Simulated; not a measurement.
# Taking charge from the 5d level of Pt⁺ in fractions

Aim: follow energy and eigenvalue as charge leaves the 5d level of Pt⁺ bit by bit, and test Janak's theorem, Slater's transition state and the straight-line condition.

Method: Dirac Kohn-Sham, LDA (Slater exchange, Perdew-Wang correlation), spin-unpolarised, spherical densities, finite nucleus. Code: a radial shooting solver on a logarithmic mesh, Libxc functionals.

## (1) What is computed

- element: platinum (Z = 78)
- charge: +1
- electrons: 77
- configuration: [Xe] 4f14 5d(3/2: 4, 5/2: 5)
- nuclear rms radius: 5.427 fm

A shell typed twice in an input gives the lower j, then the higher j.

## (2) Start: [Xe] 4f14 5d(3/2: 4, 5/2: 5)

The run's settings:

```text
Z 78
configuration [Xe] 4f14 5d4 5d5
relativity Dirac
functional lda,pw
spin unpolarised
j_filling energy
nucleus finite rms 5.427 fm
c 137.035999084
```

## (3) 0.125 electron removed from 5d

Settings, as their differences from step 2:

```diff
@@ -1,3 +1,3 @@
 Z 78
-configuration [Xe] 4f14 5d4 5d5
+configuration [Xe] 4f14 5d4 5d4.875
 relativity Dirac
```

## (4) 0.25 electron removed from 5d

Settings, as their differences from step 3:

```diff
@@ -1,3 +1,3 @@
 Z 78
-configuration [Xe] 4f14 5d4 5d4.875
+configuration [Xe] 4f14 5d4 5d4.75
 relativity Dirac
```

## (5) 0.375 electron removed from 5d

Settings, as their differences from step 4:

```diff
@@ -1,3 +1,3 @@
 Z 78
-configuration [Xe] 4f14 5d4 5d4.75
+configuration [Xe] 4f14 5d4 5d4.625
 relativity Dirac
```

## (6) 0.5 electron removed from 5d

Settings, as their differences from step 5:

```diff
@@ -1,3 +1,3 @@
 Z 78
-configuration [Xe] 4f14 5d4 5d4.625
+configuration [Xe] 4f14 5d4 5d4.5
 relativity Dirac
```

## (7) 0.625 electron removed from 5d

Settings, as their differences from step 6:

```diff
@@ -1,3 +1,3 @@
 Z 78
-configuration [Xe] 4f14 5d4 5d4.5
+configuration [Xe] 4f14 5d4 5d4.375
 relativity Dirac
```

## (8) 0.75 electron removed from 5d

Settings, as their differences from step 7:

```diff
@@ -1,3 +1,3 @@
 Z 78
-configuration [Xe] 4f14 5d4 5d4.375
+configuration [Xe] 4f14 5d4 5d4.25
 relativity Dirac
```

## (9) 0.875 electron removed from 5d

Settings, as their differences from step 8:

```diff
@@ -1,3 +1,3 @@
 Z 78
-configuration [Xe] 4f14 5d4 5d4.25
+configuration [Xe] 4f14 5d4 5d4.125
 relativity Dirac
```

## (10) 1 electron removed from 5d

Settings, as their differences from step 9:

```diff
@@ -1,3 +1,3 @@
 Z 78
-configuration [Xe] 4f14 5d4 5d4.125
+configuration [Xe] 4f14 5d4 5d4
 relativity Dirac
```

Before running it: what results should come out? Wanted: for each run, removed; E − E(0); eigenvalue; E minus straight line.

**Answer**, as computed:

| removed (e) | E − E(0) (eV) | eigenvalue (eV) | E minus straight line (eV) |
| --- | --- | --- | --- |
| 0 | 0.000 | -14.014 | 0.000 |
| 0.125 | 1.836 | -15.363 | -0.616 |
| 0.25 | 3.842 | -16.737 | -1.063 |
| 0.375 | 6.021 | -18.136 | -1.336 |
| 0.5 | 8.377 | -19.557 | -1.432 |
| 0.625 | 10.911 | -21.002 | -1.350 |
| 0.75 | 13.628 | -22.468 | -1.085 |
| 0.875 | 16.529 | -23.956 | -0.636 |
| 1 | 19.618 | -25.464 | 0.000 |

In words: Removing the whole electron costs 19.618 eV, against 14.014 eV from minus the starting eigenvalue. Slater's transition state, half an electron removed, gives 19.557 eV. The trapezoid integral of minus the eigenvalue gives 19.620 eV over the range, against 19.618 eV from the energies (Janak's theorem). The eigenvalue moves by 11.4 eV per electron. E bends below the straight line by 1.43 eV at 0.5 electron removed: the delocalisation error of the functional. NIST lists 18.6 eV (measured) for the ionisation energy of Pt⁺.

**Sources of the measured values.**

From NIST: ionisation energy of Pt⁺ 18.56 ± 0.12 eV.

Run times: 9 timed runs behind this needed 0.15 s of wall time each, on one thread (processor not recorded).
